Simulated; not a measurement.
# SrCd: two normal modes frozen in, part 2 of 3

Aim: map the energy of SrCd (Pm-3m, No. 221; 2 atoms in the cell) over two coordinates, and find its wells, ridges and stiffness.

DFT LDA, scalar-relativistic, plane waves, PAW. The steps go on from the part before.

## (4) Reference cell

File input.yaml:

```yaml
crystal:
  lattice:
    - [3.9030482496, 0.0, 0.0]
    - [0.0, 3.9030482496, 0.0]
    - [0.0, 0.0, 3.9030482496]
  atoms:
    - { symbol: Sr, position: [0.5, 0.5, 0.5] }
    - { symbol: Cd, position: [0.0, 0.0, 0.0] }
basis:
  ecutwfc: 420
kpoints:
  mp_grid: { grid: [12, 12, 12] }
hamiltonian:
  xc: lda
scf:
  occupations: { method: gaussian, width: 0.15 }
output:
  forces: true
  stress: true
  eigenvalues: true
  write_density: true
  write_potential: true
  elf: true
  volumetric_format: npy
```

Started as:

```console
$ dft run input.yaml --threads 1 --pin off --max-ram 2048MiB --backend cpu --events-out ev --progress --plain --runs-dir out
```

The program printed, shortened:

```text
Warning: RAYON_NUM_THREADS=1 ignored (pool sized by the plan → 1); use --threads N
[...]
Pseudopotentials: kind: paw
Pseudopotential: Sr, paw, valence charge 10, recommended cutoff 420 eV (normal), Sr.paw
Pseudopotential: Cd, paw, valence charge 20, recommended cutoff 420 eV (normal), Cd.paw
Functional definition: SPW92
[...]
Crystal: 2 atoms, lattice volume = 59.458 Å³
Basis set: ecut = 420 eV, 1189 PW (Γ)
[...]
  atom   2  Cd     0.00000000    -0.00000000    -0.00000000
[...]
--- Stress (GPa, compression-positive) ---
       -0.060340      -0.000000       0.000000
       -0.000000      -0.060340       0.000000
       -0.000000       0.000000      -0.060340
  P = ⅓ Tr σ = -0.0603 GPa (-0.603 kbar)
--- Band table (eV; the first three rows and the last of 84) ---
  k-point 0: bands = ["-92.6889", "-53.8082", "-53.8082", "-53.8082", "-25.6785", "-7.6382", "-7.6382", "-7.6382", "1.0926", "1.0926", "1.2833", "1.2833", "1.2833", "3.7241", "11.1410", "11.1410", "14.0394", "14.0394", "14.0394"]
[...]
```

It took 1.9 s on 1 thread of AMD EPYC 9R45 (Zen 5), shared host; peak memory 0.39 GiB.

Density in a lattice plane of the grid's cell (edges 3.90 and 3.90 Å, at 0.000 of the third edge), which holds Cd.

Ten even steps from '0' (0.04 e/Å³) to '9' (26.61 e/Å³):
```
875310000000000000001357
543100000000000000000134
221000000000000000000012
000000000000000000000000
000000000000000000000000
000000000000000000000000
000000000000000000000000
000000000000000000000000
000000000000000000000000
000000000000000000000000
000000000000000000000000
000000000000000000000000
000000000000000000000000
000000000000000000000000
000000000000000000000000
000000000000000000000000
221000000000000000000012
543100000000000000000134
875310000000000000001357
986310000000000000001368
```
Columns run along the first of these edges and rows up along the second, over one cell in 24 and 20 even steps from the bottom left corner. Atoms in the plane (fractional): Cd at (0.00, 0.00).

ELF in the same plane.

Ten even steps from '0' (0.06) to '9' (0.92):
```
987543212233333221234578
765432222233333222223456
544332122333333322123344
333222223333333332222233
222212223322222332221222
111222332221112223322211
222233322111011122333222
333333321100000112333333
333333221000000012233333
333333211000000011233333
333333221000000012233333
333333321100000112333333
222233322111011122333222
111222332221112223322211
222212223322222332221222
333222223333333332222233
544332122333333322123344
765432222233333222223456
987543212233333221234578
997643212233333221234679
```
Columns run along the first of these edges and rows up along the second, over one cell in 24 and 20 even steps from the bottom left corner. Atoms in the plane (fractional): Cd at (0.00, 0.00).

Both are smooth fields of the valence electrons: close to the nuclei they are not physical.

## (5) Zone-centre phonons by finite displacements

input.yaml: that of step 4 with these lines changed.

```diff
@@ -17,8 +17,8 @@
 output:
-  forces: true
-  stress: true
   eigenvalues: true
-  write_density: true
-  write_potential: true
-  elf: true
-  volumetric_format: npy
+phonons:
+  method: fd
+  supercell: [1, 1, 1]
+  amplitude: 0.02
+  eigenvectors: true
+  dielectric: false
```

Started as:

```console
$ dft run input.yaml --threads 1 --pin off --max-ram 2048MiB --backend cpu --events-out ev --progress --plain --runs-dir out
```

The program printed, shortened:

```text
Warning: RAYON_NUM_THREADS=1 ignored (pool sized by the plan → 1); use --threads N
[...]
[... 4 set-up lines as earlier in the session ...]
[...]
Crystal: 2 atoms, lattice volume = 59.458 Å³
Basis set: ecut = 420 eV, 1189 PW (Γ)
[...]
  ASR residual: 1.448e-4 → 0.000e0 eV/Å²; symmetrization residual: 4.830e-5 eV/Å²
  largest component of a force at the reference: 3.4e-29 eV/Å
  ASR residual per site (eV/Å²): 1.45e-4 1.25e-4
  Γ frequencies (cm⁻¹): 0.00 0.00 0.00 111.24 111.24 111.24
  density of states and harmonic sums: on the 16×16×16 q-mesh, interpolated from the force constants of a 1×1×1 supercell (no non-analytic term)
  largest difference from the sums on the solved wave vectors: F 6.78e-1 eV, S 9.36e-4 and C_V 2.58e-4 eV/K
[...]
```

It took 12 s on 1 thread of AMD EPYC 9R45 (Zen 5), shared host; peak memory 0.56 GiB.

The modes, lowest first (cm⁻¹, without the LO–TO term): 1: 0, 2: 0, 3: 0, 4: 111, 5: 111, 6: 111. Three modes near zero are the rigid translations.

## (6) Setting up the map

The energy is mapped over two normal modes frozen in (zone-centre modes of the cell shown).

The axes are (1) amplitude of mode 4 (111 cm⁻¹), largest displacement: 11 values from −0.130 Å; (2) amplitude of mode 5 (111 cm⁻¹), largest displacement: 11 values from −0.130 Å.

Nothing else is relaxed (the cell and all other modes fixed). Energies count from the relaxed high-symmetry cell. Points are written as (first, second).

The patterns, per unit of each coordinate (Å):

```csv
atom,x1,y1,z1,x2,y2,z2
Sr1,1.000,0.000,0.000,0.000,1.000,0.000
Cd2,-0.779,0.000,0.000,0.000,-0.779,0.000
```

Of the runs on the grid, 8 are shown in the steps below; the others differ only in the two coordinates.

## (7) The run at (−0.078 Å, −0.078 Å)

File input.yaml:

```yaml
crystal:
  lattice:
    - [3.9030482496, 0.0, 0.0]
    - [0.0, 3.9030482496, 0.0]
    - [0.0, 0.0, 3.9030482496]
  atoms:
    - { symbol: Sr, position: [0.4800156198, 0.4800156198, 0.5] }
    - { symbol: Cd, position: [0.0155766309, 0.0155766309, 0.0] }
basis:
  ecutwfc: 420
kpoints:
  mp_grid: { grid: [12, 12, 12] }
hamiltonian:
  xc: lda
scf:
  occupations: { method: gaussian, width: 0.15 }
output:
  forces: true
  stress: true
  eigenvalues: true
```

Started as:

```console
$ dft run input.yaml --threads 1 --pin off --max-ram 2048MiB --backend cpu --events-out ev --progress --plain --runs-dir out
```

The program printed, shortened:

```text
Warning: RAYON_NUM_THREADS=1 ignored (pool sized by the plan → 1); use --threads N
[...]
[... 4 set-up lines as earlier in the session ...]
[...]
Crystal: 2 atoms, lattice volume = 59.458 Å³
Basis set: ecut = 420 eV, 1189 PW (Γ)
[...]
  atom   2  Cd    -0.32188996    -0.32188996     0.00000000
[...]
--- Stress (GPa, compression-positive) ---
        0.233220       0.396503       0.000000
        0.396503       0.233220       0.000000
        0.000000       0.000000       0.390925
  P = ⅓ Tr σ = 0.2858 GPa (2.858 kbar)
--- Band table (eV; the first three rows and the last of 301) ---
  k-point 0: bands = ["-92.7084", "-53.8304", "-53.8291", "-53.8240", "-25.6743", "-7.6416", "-7.6380", "-7.6334", "1.0692", "1.0755", "1.2549", "1.2672", "1.2673", "3.7266", "11.0647", "11.1140", "14.0143", "14.0787", "14.1590"]
[...]
```

Wall time 7.8 s (1 thread of AMD EPYC 9R45 (Zen 5), shared host); peak memory 0.61 GiB.

On the map this point reads 44 meV.

## (8) Point (−0.026 Å, −0.026 Å)

input.yaml: that of step 7 with these lines changed.

```diff
@@ -6,4 +6,4 @@
   atoms:
-    - { symbol: Sr, position: [0.4800156198, 0.4800156198, 0.5] }
-    - { symbol: Cd, position: [0.0155766309, 0.0155766309, 0.0] }
+    - { symbol: Sr, position: [0.4933385399, 0.4933385399, 0.5] }
+    - { symbol: Cd, position: [0.0051922103, 0.0051922103, 0.0] }
 basis:
```

Started as:

```console
$ dft run input.yaml --threads 1 --pin off --max-ram 2048MiB --backend cpu --events-out ev --progress --plain --runs-dir out
```

The program printed, shortened:

```text
[...]
SCF converged after 6 iterations
Free energy (F): -11562.889036 eV
[...]
E sigma→0 (E₀):  -11562.880505 eV
Entropy (-TS):   -0.017062 eV (-8.531 meV/atom)
Fermi energy:    9.825948 eV
[...]
--- Forces (eV/Å), atoms counted from 1 ---
  atom   1  Sr     0.10400578     0.10400578     0.00000000
  atom   2  Cd    -0.10401391    -0.10401391     0.00000000
[...]
--- Stress (GPa, compression-positive) ---
       -0.027617       0.044401       0.000000
        0.044401      -0.027617       0.000000
        0.000000       0.000000      -0.011231
  P = ⅓ Tr σ = -0.0222 GPa (-0.222 kbar)
--- Band table (eV; the first three rows and the last of 301) ---
  k-point 0: bands = ["-92.6911", "-53.8107", "-53.8106", "-53.8100", "-25.6780", "-7.6385", "-7.6381", "-7.6376", "1.0900", "1.0907", "1.2801", "1.2815", "1.2815", "3.7244", "11.1322", "11.1380", "14.0366", "14.0438", "14.0531"]
[...]
```

Run time: 7.9 s. Hardware: 1 thread of AMD EPYC 9R45 (Zen 5), shared host; peak memory 0.61 GiB.

Energy on the map's scale: 4.8 meV.

## (9) Grid point (−0.078 Å, −0.026 Å)

input.yaml: that of step 8 with these lines changed.

```diff
@@ -6,4 +6,4 @@
   atoms:
-    - { symbol: Sr, position: [0.4933385399, 0.4933385399, 0.5] }
-    - { symbol: Cd, position: [0.0051922103, 0.0051922103, 0.0] }
+    - { symbol: Sr, position: [0.4800156198, 0.4933385399, 0.5] }
+    - { symbol: Cd, position: [0.0155766309, 0.0051922103, 0.0] }
 basis:
@@ -20 +20,5 @@
   eigenvalues: true
+  write_density: true
+  write_potential: true
+  elf: true
+  volumetric_format: npy
```

Started as:

```console
$ dft run input.yaml --threads 1 --pin off --max-ram 2048MiB --backend cpu --events-out ev --progress --plain --runs-dir out
```

The program printed:

```text
Warning: RAYON_NUM_THREADS=1 ignored (pool sized by the plan → 1); use --threads N
[... 7 set-up lines as earlier in the session ...]
Crystal: 2 atoms, lattice volume = 59.458 Å³
Basis set: ecut = 420 eV, 1189 PW (Γ)
Bands: 19, of which v1, the nominal top of the filled ones, is band 15 counted from 1 (14 counted from 0)
Symmetry: 2 space group operations
Space group: Pm (ITA 6), of the structure as read, at distance tolerance 3.9e-5 Å
k-points: 518 of 1728 (time reversal used)
[... 10 set-up lines as earlier in the session ...]
SCF iter   1: F=—  HF=-11562.872504 eV  |F-HF|=—  |Δ(HF+E_count)|=         —  Δρ=6.22e-3  dr2=1.35e-2  ethr=1.77e-3  ⟨swp⟩=5.8  Hψ=51065  notcnv=0
preconditioner: auto → Kerker (q_TF=auto, 2.434 Å⁻¹)  [metal: Δε(μ)=0.017 eV  Ē_g=12.530 eV  σ=0.150 eV  W_gap=0.06  n_scr=18 (ndim 8)  ℏωp=21.5 eV  f_vac=0.000  D(μ)=1.51/eV (n_scr^D=6)]
SCF iter   2: F=—  HF=-11562.870123 eV  |F-HF|=—  |Δ(HF+E_count)|=   2.38e-3  Δρ=2.39e-3  dr2=1.47e-3  ethr=4.50e-5  ⟨swp⟩=2.0  Hψ=17202  notcnv=0
SCF iter   3: F=—  HF=-11562.869826 eV  |F-HF|=—  |Δ(HF+E_count)|=   2.97e-4  Δρ=8.11e-4  dr2=2.03e-4  ethr=4.90e-6  ⟨swp⟩=2.2  Hψ=13314  notcnv=0
SCF iter   4: F=—  HF=-11562.869797 eV  |F-HF|=—  |Δ(HF+E_count)|=   2.86e-5  Δρ=1.06e-4  dr2=1.58e-5  ethr=6.77e-7  ⟨swp⟩=2.4  Hψ=12446  notcnv=0
SCF iter   5: F=—  HF=-11562.869789 eV  |F-HF|=—  |Δ(HF+E_count)|=   8.08e-6  Δρ=3.31e-5  dr2=8.30e-7  ethr=5.28e-8  ⟨swp⟩=2.6  Hψ=15208  notcnv=0
SCF iter   6: F=-11562.869789 eV  HF=-11562.869789 eV  |F-HF|=1.50e-9  |Δ(HF+E_count)|=   2.02e-7  Δρ=6.25e-6  dr2=2.59e-8  ethr=3.33e-10  ⟨swp⟩=12.3  Hψ=79148  notcnv=0
SCF 1 converged in 6 iterations: F = -11562.869789 eV  dr2 = 2.59e-8
SCF converged after 6 iterations
Free energy (F): -11562.869789 eV
Harris-Foulkes:  -11562.869789 eV  (|F-HF|=1.50e-9)
Internal energy: -11562.852748 eV  (E = F + TS)
E sigma→0 (E₀):  -11562.861269 eV
Entropy (-TS):   -0.017041 eV (-8.520 meV/atom)
Fermi energy:    9.824242 eV
--- Per-component energies (eV) ---
  E_band       = -563.876462
  E_kinetic    = 751.323017
  E_local      = -4332.616853  (includes V_loc(G=0)·N_el)
  E_nonlocal   = 244.823815
  E_hartree    = 1869.091503
  E_xc         = -347.501525
  E_vxc        = -383.718654  (∫ρ·V_xc dr)
  E_paw        = -6542.544106  (= ΣΔE_a)
  E_vpaw       = -581.866460  (= ΣTr[D̂ρ^β])
  E_aug_tail   = 0.000009  (compensation charges beyond the density's cutoff)
  E_ewald      = -3206.489312
  E_core_change = 1.060704  (= ΣΔE_core)
  E_smearing   = -0.017041  (= −TS)
  E_closure    = 0.000000  (closes the sum)
  Σ components = -11562.869789   (vs F -11562.869789, Δ=0.00e0)
--- Forces (eV/Å), atoms counted from 1 ---
  atom   1  Sr     0.31196251     0.10728138     0.00000000
  atom   2  Cd    -0.31200253    -0.10729163     0.00000000
  max |Σ_I F_I| component: 4.00e-5 eV/Å
--- Stress (GPa, compression-positive) ---
        0.036900       0.132682       0.000000
        0.132682       0.168660       0.000000
        0.000000       0.000000       0.185994
  P = ⅓ Tr σ = 0.1305 GPa (1.305 kbar)
--- Band table (eV; the first three rows and the last of 518) ---
  k-point 0: bands = ["-92.6997", "-53.8200", "-53.8197", "-53.8174", "-25.6761", "-7.6391", "-7.6379", "-7.6363", "1.0785", "1.0844", "1.2676", "1.2745", "1.2745", "3.7254", "11.0881", "11.1363", "14.0255", "14.0353", "14.1321"]
  k-point 1: bands = ["-92.6997", "-53.8200", "-53.8197", "-53.8174", "-25.6749", "-7.6597", "-7.6376", "-7.6348", "1.0848", "1.0947", "1.2652", "1.2721", "1.2757", "3.8149", "11.0170", "11.1232", "13.7389", "13.8107", "13.8193"]
  k-point 2: bands = ["-92.6997", "-53.8200", "-53.8198", "-53.8174", "-25.6717", "-7.7182", "-7.6335", "-7.6307", "1.0913", "1.1337", "1.2593", "1.2656", "1.2783", "4.0780", "10.5717", "11.1833", "13.2239", "13.2911", "13.6601"]
  k-point 517: bands = ["-92.6996", "-53.8206", "-53.8203", "-53.8180", "-25.6256", "-7.8609", "-7.8601", "-7.8578", "1.1863", "1.1897", "1.1899", "1.4288", "1.4311", "8.7043", "8.8795", "8.8828", "9.2584", "14.8440", "14.8467"]
```

It took 19 s on 1 thread of AMD EPYC 9R45 (Zen 5), shared host; peak memory 0.79 GiB.

Density in a lattice plane of the grid's cell (edges 3.90 and 3.90 Å, at 0.005 of the third edge), which holds Cd.

Values in e/Å³, 12 rows by 12 columns:
```
16.36 12.13  4.11  0.69  0.22  0.11  0.08  0.09  0.16  0.40  2.25  8.88
 4.72  3.52  1.31  0.36  0.16  0.10  0.08  0.08  0.12  0.24  0.80  2.61
 0.67  0.56  0.34  0.18  0.11  0.08  0.07  0.07  0.09  0.14  0.26  0.47
 0.21  0.19  0.15  0.11  0.08  0.06  0.06  0.06  0.07  0.09  0.13  0.17
 0.11  0.11  0.09  0.08  0.06  0.05  0.05  0.05  0.06  0.07  0.08  0.10
 0.09  0.09  0.08  0.07  0.06  0.05  0.05  0.05  0.05  0.06  0.07  0.08
 0.11  0.11  0.09  0.08  0.06  0.05  0.05  0.05  0.06  0.07  0.08  0.10
 0.21  0.19  0.15  0.11  0.08  0.06  0.06  0.06  0.07  0.09  0.13  0.17
 0.67  0.56  0.34  0.18  0.11  0.08  0.07  0.07  0.09  0.14  0.26  0.47
 4.72  3.52  1.31  0.36  0.16  0.10  0.08  0.08  0.12  0.24  0.80  2.61
16.36 12.13  4.11  0.69  0.22  0.11  0.08  0.09  0.16  0.40  2.25  8.88
25.83 19.14  6.45  0.93  0.25  0.12  0.09  0.10  0.17  0.50  3.47 14.02
```
Columns run along the first of these edges and rows up along the second, over one cell in 12 and 12 even steps from the bottom left corner. Atoms in the plane (fractional): Cd at (0.02, 0.00).

ELF in the same plane.

Ten even steps from ' ' (0.06) to '@' (0.91):
```
@@@@##**==--::::::::----------::::..::--==++**%%
####**++==--::::::::----------::::::..::--==++**
++++====--::::::::--------------::::..::::--====
--------::::::::----------------::::::..::::----
::::::::::::::--------::::::::::--::::::::..::::
....::::::::------::::......::::::----::::::....
::::::::--------::......  ......::::------::::::
--------------::....          ....::------------
------------::....              ..::::----------
------------::....              ....::----------
------------::....              ..::::----------
--------------::....          ....::------------
::::::::--------::......  ......::::------::::::
....::::::::------::::......::::::----::::::....
::::::::::::::--------::::::::::--::::::::..::::
--------::::::::----------------::::::..::::----
++++====--::::::::--------------::::..::::--====
####**++==--::::::::----------::::::..::--==++**
@@@@##**==--::::::::----------::::..::--==++**%%
@@@@%%**++--::::::::----------::::..::--==++##@@
```
Columns run along the first of these edges and rows up along the second, over one cell in 24 and 20 even steps from the bottom left corner. Atoms in the plane (fractional): Cd at (0.02, 0.00).

Both are smooth fields of the valence electrons: close to the nuclei they are not physical.

Energy on the map's scale: 24 meV.

## (10) Point (−0.026 Å, 0.000 Å)

File input.yaml:

```yaml
crystal:
  lattice:
    - [3.9030482496, 0.0, 0.0]
    - [0.0, 3.9030482496, 0.0]
    - [0.0, 0.0, 3.9030482496]
  atoms:
    - { symbol: Sr, position: [0.4933385399, 0.5, 0.5] }
    - { symbol: Cd, position: [0.0051922103, 0.0, 0.0] }
basis:
  ecutwfc: 420
kpoints:
  mp_grid: { grid: [12, 12, 12] }
hamiltonian:
  xc: lda
scf:
  occupations: { method: gaussian, width: 0.15 }
output:
  forces: true
  stress: true
  eigenvalues: true
```

Started as:

```console
$ dft run input.yaml --threads 1 --pin off --max-ram 2048MiB --backend cpu --events-out ev --progress --plain --runs-dir out
```

The program printed, shortened:

```text
[...]
SCF converged after 6 iterations
Free energy (F): -11562.891443 eV
[...]
E sigma→0 (E₀):  -11562.882910 eV
Entropy (-TS):   -0.017065 eV (-8.532 meV/atom)
Fermi energy:    9.826158 eV
[...]
--- Forces (eV/Å), atoms counted from 1 ---
  atom   1  Sr     0.10359813     0.00000000     0.00000000
  atom   2  Cd    -0.10360632    -0.00000000     0.00000000
[...]
--- Stress (GPa, compression-positive) ---
       -0.052112       0.000000       0.000000
        0.000000      -0.035846       0.000000
        0.000000       0.000000      -0.035846
  P = ⅓ Tr σ = -0.0413 GPa (-0.413 kbar)
--- Band table (eV; the first three rows and the last of 196) ---
  k-point 0: bands = ["-92.6900", "-53.8094", "-53.8094", "-53.8092", "-25.6782", "-7.6382", "-7.6382", "-7.6381", "1.0911", "1.0918", "1.2817", "1.2824", "1.2824", "3.7243", "11.1351", "11.1409", "14.0380", "14.0380", "14.0498"]
[...]
```

It took 4.9 s on 1 thread of AMD EPYC 9R45 (Zen 5), shared host; peak memory 0.51 GiB.

Energy on the map's scale: 2.4 meV.

## (11) Point (−0.078 Å, 0.000 Å)

input.yaml: that of step 10 with these lines changed.

```diff
@@ -6,4 +6,4 @@
   atoms:
-    - { symbol: Sr, position: [0.4933385399, 0.5, 0.5] }
-    - { symbol: Cd, position: [0.0051922103, 0.0, 0.0] }
+    - { symbol: Sr, position: [0.4800156198, 0.5, 0.5] }
+    - { symbol: Cd, position: [0.0155766309, 0.0, 0.0] }
 basis:
```

Started as:

```console
$ dft run input.yaml --threads 1 --pin off --max-ram 2048MiB --backend cpu --events-out ev --progress --plain --runs-dir out
```

The program printed, shortened:

```text
[...]
SCF converged after 6 iterations
Free energy (F): -11562.872271 eV
[...]
E sigma→0 (E₀):  -11562.863750 eV
Entropy (-TS):   -0.017043 eV (-8.521 meV/atom)
Fermi energy:    9.824459 eV
[...]
--- Forces (eV/Å), atoms counted from 1 ---
  atom   1  Sr     0.31073615     0.00000000     0.00000000
  atom   2  Cd    -0.31076847    -0.00000000     0.00000000
[...]
--- Stress (GPa, compression-positive) ---
        0.012358       0.000000       0.000000
        0.000000       0.160381       0.000000
        0.000000       0.000000       0.160381
  P = ⅓ Tr σ = 0.1110 GPa (1.110 kbar)
--- Band table (eV; the first three rows and the last of 196) ---
  k-point 0: bands = ["-92.6987", "-53.8186", "-53.8186", "-53.8169", "-25.6763", "-7.6379", "-7.6379", "-7.6376", "1.0795", "1.0856", "1.2691", "1.2753", "1.2753", "3.7253", "11.0897", "11.1406", "14.0269", "14.0269", "14.1316"]
[...]
```

It took 4.9 s on 1 thread of AMD EPYC 9R45 (Zen 5), shared host; peak memory 0.51 GiB.

Energy on the map's scale: 22 meV.

(Part 2 of 3 ends here.)
